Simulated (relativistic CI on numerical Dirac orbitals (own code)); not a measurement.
# Er XX (Er¹⁹⁺): levels and lines, part 2 of 2

Aim: the low levels of Er¹⁹⁺, their labels and the strongest lines; further runs change one setting each.

Calculated with an in-house relativistic CI code, version 2; Dirac-Coulomb-Breit CI, KLI orbitals optimised for each configuration. Earlier steps stand in the parts before.

**3. Correlation estimate p86**

The run's settings:

```ini
atom Er  Z=68  charge=19  electrons=49
nucleus A=166  rms_radius_fm=5.2516
hamiltonian dirac-coulomb  breit=on  qed=on  c_scale=1
orbitals kli  potential=per-configuration
slater_scale 1
correlation p86
mixing on
configurations
  [Kr] 4d10 4f3
  [Kr] 4d10 4f2 5s
  [Kr] 4d10 4f 5s2
  [Kr] 4d10 4f2 5p
  [Kr] 4d10 4f 5s 5p
  [Kr] 4d9 4f4
  [Kr] 4d10 4f 5p2
  [Kr] 4d10 4f 5s 5d
  [Kr] 4d10 4f2 5d
  [Kr] 4d10 4f 5p 5d
  [Kr] 4d9 4f2 5s2
  [Ar] 3d10 4s2 4p5 4d10 4f4
  [Kr] 4d10 4f2 5f
  [Kr] 4d9 4f3 5s
  [Kr] 4d10 4f 5d2
  [Kr] 4d10 4f2 6s
  [Kr] 4d9 4f2 5s 5p
  [Kr] 4d10 4f2 6p
  [Kr] 4d9 4f2 5p2
  [Kr] 4d10 4f2 5g
  [Kr] 4d10 4f2 6d
  [Ar] 3d10 4s 4p6 4d10 4f4
  [Kr] 4d10 4f2 6f
  [Kr] 4d10 4f2 7s
  [Ar] 3d10 4s2 4p5 4d10 4f2 5s2
  [Kr] 4d8 4f3 5s2
  [Kr] 4d10 4f2 7p
  [Ar] 3d10 4s2 4p5 4d10 4f2 5s 5p
  [Ar] 3d10 4s2 4p5 4d10 4f3 5s
  [Ar] 3d10 4s 4p6 4d10 4f2 5s2
end
```

Main fields:

```text
status: converged
levels [i, E_cm, J2, conf, term, w_term, w_jj]:
  - [0, 0, 9, "4s2 4p6 4d10 4f3", "4I*", 0.9105, 0.7275]
  - [1, 9088.1235, 11, "4s2 4p6 4d10 4f3", "4I*", 0.9713, 0.9073]
  - [2, 17830.843, 13, "4s2 4p6 4d10 4f3", "4I*", 0.9786, 0.7435]
  - [3, 26159.907, 15, "4s2 4p6 4d10 4f3", "4I*", 0.9419, 0.4764]
  - [4, 29009.789, 3, "4s2 4p6 4d10 4f3", "4F*", 0.82, 0.6021]
  - [5, 31556.67, 9, "4s2 4p6 4d10 4f3", "2H*", 0.5148, 0.6597]
  - [6, 34685.071, 5, "4s2 4p6 4d10 4f3", "4F*", 0.9284, 0.7383]
  - [7, 37990.476, 7, "4s2 4p6 4d10 4f3", "4F*", 0.7125, 0.7729]
  - [8, 38330.594, 3, "4s2 4p6 4d10 4f3", "4S*", 0.8105, 0.7151]
  - [9, 44200.708, 9, "4s2 4p6 4d10 4f3", "4F*", 0.6791, 0.8642]
  - [10, 44395.654, 5, "4s2 4p6 4d10 4f3", "4G*", 0.9492, 0.4393]
  - [11, 46233.851, 11, "4s2 4p6 4d10 4f3", "2H*", 0.8592, 0.7324]
  - [12, 46559.709, 7, "4s2 4p6 4d10 4f3", "4G*", 0.4555, 0.6786]
  - [13, 50328.744, 13, "4s2 4p6 4d10 4f3", "2K*", 0.9557, 0.6487]
  - [14, 53579.385, 7, "4s2 4p6 4d10 4f3", "4G*", 0.5108, 0.6601]
  - [15, 56172.479, 9, "4s2 4p6 4d10 4f3", "4G*", 0.8458, 0.7479]
  - "... 384 more rows left out ..."
n_levels_all: 9645
total_energy [Ha]: -12945.090352
configurations [conf, odd, states, E_av_cm, breit_Ha, qed_Ha, corr_Ha]:
  - ["4s2 4p6 4d10 4f3", 1, 364, 69091.3, 12.77, 8.609, -3.502]
  - ["4s2 4p6 4d10 4f2 5s", 0, 182, 404746, 12.78, 8.619, -3.456]
  - ["4s2 4p6 4d10 4f 5s2", 1, 14, 800860, 12.8, 8.629, -3.424]
  - ["4s2 4p6 4d10 4f2 5p", 1, 546, 749937, 12.78, 8.611, -3.45]
  - ["4s2 4p6 4d10 4f 5s 5p", 0, 168, 1.12667e+06, 12.8, 8.621, -3.42]
  - ["4s2 4p6 4d9 4f4", 0, 10010, 1.49344e+06, 12.76, 8.61, -3.497]
  - ["4s2 4p6 4d10 4f 5p2", 1, 210, 1.49022e+06, 12.8, 8.613, -3.416]
  - ["4s2 4p6 4d10 4f 5s 5d", 1, 280, 1.62832e+06, 12.79, 8.62, -3.413]
  - ["4s2 4p6 4d10 4f2 5d", 0, 910, 1.23399e+06, 12.78, 8.61, -3.444]
  - ["4s2 4p6 4d10 4f 5p 5d", 0, 840, 1.97573e+06, 12.79, 8.612, -3.411]
  - ["4s2 4p6 4d9 4f2 5s2", 0, 910, 2.20925e+06, 12.78, 8.629, -3.421]
  - ["4s2 4p5 4d10 4f4", 1, 6006, 2.86435e+06, 12.73, 8.607, -3.493]
  - ["4s2 4p6 4d10 4f2 5f", 1, 1274, 1.74995e+06, 12.77, 8.61, -3.441]
  - ["4s2 4p6 4d9 4f3 5s", 1, 7280, 1.8215e+06, 12.77, 8.619, -3.453]
  - "... 16 more rows left out ..."
ionisation_energy [eV]: 482.262
```

Wall time 8.3 s (1 thread, shared host).

How the levels moved (cm⁻¹, from the main run's lowest level):

```
                          level  main run  shift
                    4f3 4I°11/2    9088.2   -0.0
                    4f3 4I°13/2   17830.9   -0.0
                    4f3 4I°15/2     26160   +0.0
                     4f3 4F°3/2     29008   +1.4
                     4f3 2H°9/2     31555   +1.2
                     4f3 4F°5/2     34684   +1.3
                     4f3 4F°7/2     37989   +1.3
                     4f3 4S°3/2     38330   +0.8
                     4f3 4F°9/2     44200   +1.2
                     4f3 4G°5/2     44394   +2.1
                    4f3 2H°11/2     46233   +1.2
4f3 [4f5/2^2 4f7/2] J=7/2° (ii)     46558   +1.6
```

**4. Without configuration mixing**

Changes to the settings of step 3:

```diff
@@ -5,4 +5,4 @@
 slater_scale 1
-correlation p86
-mixing on
+correlation none
+mixing off
 configurations
```

Main fields:

```text
status: converged
levels [i, E_cm, J2, conf, term, w_term, w_jj]:
  - [0, 0, 9, "4s2 4p6 4d10 4f3", "4I*", 0.9152, 0.7211]
  - [1, 9034.6125, 11, "4s2 4p6 4d10 4f3", "4I*", 0.973, 0.9056]
  - [2, 17770.947, 13, "4s2 4p6 4d10 4f3", "4I*", 0.9799, 0.7464]
  - [3, 26127.966, 15, "4s2 4p6 4d10 4f3", "4I*", 0.9445, 0.4755]
  - [4, 30867.58, 3, "4s2 4p6 4d10 4f3", "4F*", 0.8186, 0.6011]
  - [5, 32591.645, 9, "4s2 4p6 4d10 4f3", "2H*", 0.5416, 0.6397]
  - [6, 36506.821, 5, "4s2 4p6 4d10 4f3", "4F*", 0.9293, 0.7401]
  - [7, 39394.659, 3, "4s2 4p6 4d10 4f3", "4S*", 0.8098, 0.7235]
  - [8, 39699.415, 7, "4s2 4p6 4d10 4f3", "4F*", 0.6965, 0.7845]
  - [9, 45743.374, 9, "4s2 4p6 4d10 4f3", "4F*", 0.6815, 0.8587]
  - [10, 46551.832, 5, "4s2 4p6 4d10 4f3", "4G*", 0.9526, 0.4377]
  - [11, 47144.955, 11, "4s2 4p6 4d10 4f3", "2H*", 0.8731, 0.727]
  - "... 388 more rows left out ..."
n_levels_all: 9645
total_energy [Ha]: -12941.582846
configurations [conf, odd, states, E_av_cm, breit_Ha, qed_Ha, corr_Ha]:
  - ["4s2 4p6 4d10 4f3", 1, 364, 67838.3, 12.77, 8.609, "-"]
  - ["4s2 4p6 4d10 4f2 5s", 0, 182, 393503, 12.78, 8.619, "-"]
  - ["4s2 4p6 4d10 4f 5s2", 1, 14, 782611, 12.8, 8.629, "-"]
  - ["4s2 4p6 4d10 4f2 5p", 1, 546, 737342, 12.78, 8.611, "-"]
  - ["4s2 4p6 4d10 4f 5s 5p", 0, 168, 1.10742e+06, 12.8, 8.621, "-"]
  - ["4s2 4p6 4d9 4f4", 0, 10010, 1.49123e+06, 12.76, 8.61, "-"]
  - ["4s2 4p6 4d10 4f 5p2", 1, 210, 1.47013e+06, 12.8, 8.613, "-"]
  - ["4s2 4p6 4d10 4f 5s 5d", 1, 280, 1.60769e+06, 12.79, 8.62, "-"]
  - ["4s2 4p6 4d10 4f2 5d", 0, 910, 1.22001e+06, 12.78, 8.61, "-"]
  - ["4s2 4p6 4d10 4f 5p 5d", 0, 840, 1.95454e+06, 12.79, 8.612, "-"]
  - ["4s2 4p6 4d9 4f2 5s2", 0, 910, 2.19036e+06, 12.78, 8.629, "-"]
  - ["4s2 4p5 4d10 4f4", 1, 6006, 2.8611e+06, 12.73, 8.607, "-"]
  - ["4s2 4p6 4d10 4f2 5f", 1, 1274, 1.73539e+06, 12.77, 8.61, "-"]
  - ["4s2 4p6 4d9 4f3 5s", 1, 7280, 1.80949e+06, 12.77, 8.619, "-"]
  - "... 16 more rows left out ..."
```

It took 7.8 s on 1 thread, shared host.

Shifts of the excitation energies against the main run, counted from its lowest level (cm⁻¹):

```
                          level  main run    shift
                    4f3 4I°11/2    9088.2    -53.6
                    4f3 4I°13/2   17830.9    -59.9
                    4f3 4I°15/2     26160    -31.9
                     4f3 4F°3/2     29008  +1859.2
                     4f3 2H°9/2     31555  +1036.2
                     4f3 4F°5/2     34684  +1823.0
                     4f3 4F°7/2     37989  +1710.2
                     4f3 4S°3/2     38330  +1064.9
                     4f3 4F°9/2     44200  +1543.9
                     4f3 4G°5/2     44394  +2158.2
                    4f3 2H°11/2     46233   +912.3
4f3 [4f5/2^2 4f7/2] J=7/2° (ii)     46558  +1764.7
```

**5. One common potential**

Changes to the settings of step 4:

```diff
@@ -3,6 +3,6 @@
 hamiltonian dirac-coulomb  breit=on  qed=on  c_scale=1
-orbitals kli  potential=per-configuration
+orbitals kli  potential=mean
 slater_scale 1
 correlation none
-mixing off
+mixing on
 configurations
```

Main fields:

```text
status: converged
levels [i, E_cm, J2, conf, term, w_term, w_jj]:
  - [0, 0, 9, "4s2 4p6 4d10 4f3", "4I*", 0.9113, 0.7246]
  - [1, 8921.2835, 11, "4s2 4p6 4d10 4f3", "4I*", 0.9711, 0.9059]
  - [2, 17521.506, 13, "4s2 4p6 4d10 4f3", "4I*", 0.9786, 0.7448]
  - [3, 25729.101, 15, "4s2 4p6 4d10 4f3", "4I*", 0.9429, 0.4749]
  - [4, 28870.448, 3, "4s2 4p6 4d10 4f3", "4F*", 0.8226, 0.5972]
  - [5, 31339.036, 9, "4s2 4p6 4d10 4f3", "2H*", 0.5176, 0.6557]
  - [6, 34426.818, 5, "4s2 4p6 4d10 4f3", "4F*", 0.929, 0.7379]
  - [7, 37688.358, 7, "4s2 4p6 4d10 4f3", "4F*", 0.7164, 0.7685]
  - [8, 38050.69, 3, "4s2 4p6 4d10 4f3", "4S*", 0.8135, 0.7105]
  - [9, 43767.788, 9, "4s2 4p6 4d10 4f3", "4F*", 0.68, 0.8631]
  - [10, 44169.26, 5, "4s2 4p6 4d10 4f3", "4G*", 0.9495, 0.4378]
  - [11, 45780.891, 11, "4s2 4p6 4d10 4f3", "2H*", 0.861, 0.7311]
  - "... 388 more rows left out ..."
n_levels_all: 9645
total_energy [Ha]: -12941.553346
configurations [conf, odd, states, E_av_cm, breit_Ha, qed_Ha, corr_Ha]:
  - ["4s2 4p6 4d10 4f3", 1, 364, 70867.8, 12.78, 8.61, "-"]
  - ["4s2 4p6 4d10 4f2 5s", 0, 182, 387165, 12.78, 8.619, "-"]
  - ["4s2 4p6 4d10 4f 5s2", 1, 14, 781920, 12.79, 8.628, "-"]
  - ["4s2 4p6 4d10 4f2 5p", 1, 546, 731144, 12.78, 8.611, "-"]
  - ["4s2 4p6 4d10 4f 5s 5p", 0, 168, 1.10753e+06, 12.79, 8.62, "-"]
  - ["4s2 4p6 4d9 4f4", 0, 10010, 1.49397e+06, 12.76, 8.61, "-"]
  - ["4s2 4p6 4d10 4f 5p2", 1, 210, 1.471e+06, 12.79, 8.612, "-"]
  - ["4s2 4p6 4d10 4f 5s 5d", 1, 280, 1.60846e+06, 12.78, 8.619, "-"]
  - ["4s2 4p6 4d10 4f2 5d", 0, 910, 1.21396e+06, 12.78, 8.61, "-"]
  - ["4s2 4p6 4d10 4f 5p 5d", 0, 840, 1.95616e+06, 12.78, 8.611, "-"]
  - ["4s2 4p6 4d9 4f2 5s2", 0, 910, 2.18923e+06, 12.77, 8.628, "-"]
  - ["4s2 4p5 4d10 4f4", 1, 6006, 2.86278e+06, 12.74, 8.607, "-"]
  - ["4s2 4p6 4d10 4f2 5f", 1, 1274, 1.72964e+06, 12.77, 8.61, "-"]
  - ["4s2 4p6 4d9 4f3 5s", 1, 7280, 1.80237e+06, 12.76, 8.619, "-"]
  - "... 16 more rows left out ..."
```

Wall time 7.1 s (1 thread, shared host).

Shifts of the excitation energies against the main run, counted from its lowest level (cm⁻¹):

```
                          level  main run   shift
                    4f3 4I°11/2    9088.2  -166.9
                    4f3 4I°13/2   17830.9  -309.4
                    4f3 4I°15/2     26160  -430.8
                     4f3 4F°3/2     29008  -138.0
                     4f3 2H°9/2     31555  -216.4
                     4f3 4F°5/2     34684  -257.0
                     4f3 4F°7/2     37989  -300.8
                     4f3 4S°3/2     38330  -279.1
                     4f3 4F°9/2     44200  -431.7
                     4f3 4G°5/2     44394  -224.3
                    4f3 2H°11/2     46233  -451.8
4f3 [4f5/2^2 4f7/2] J=7/2° (ii)     46558  -345.7
```

**6. What each setting moved**

What follows sums up all 2 parts.

| run | time | mean size of shift, levels followed (cm⁻¹) | lowest level | ionisation energy (eV) |
| --- | --- | --- | --- | --- |
| main run | 8.3 s | 0 | 4f3 4I°9/2 | 480.39 |
| correlation estimate p86 | 8.3 s | 1.0 | 4f3 4I°9/2 | 482.26 |
| without configuration mixing | 7.8 s | 1168 | 4f3 4I°9/2 | - |
| one common potential | 7.1 s | 296 | 4f3 4I°9/2 | - |

The tabulated theoretical ionisation energy (NIST) is 486 eV.

**7. Summary of results**

| quantity | value |
| --- | --- |
| lowest level | 4f3 4I°9/2 |
| first excitation | 4f3 4I°11/2, 9088.2 cm⁻¹ |
| lowest level of the other parity | 4f2 5s 4H7/2, 354498 cm⁻¹ |
| levels in the model | 9645 |
| fastest E1 line (by rate) to the lowest level among the lowest 400 of 9645 levels | 8.531 nm, from 4f2 5d 4H7/2 |
| ionisation energy | 480.39 eV |
| ionisation energy, tabulated theoretical (NIST) | 486 eV |

In words: 4f3 4I°9/2 comes out lowest; its LS label holds 91 % and its jj label 73 %; over the low levels the means are 80 and 69 %, so LS coupling describes them better. The ionisation energy agrees with the tabulated theoretical value within its uncertainty of 25 eV. Of the changes tried, the run «without configuration mixing» moves the low levels most, by 1168 cm⁻¹ on average. Lifetimes count radiative decay inside the model alone.
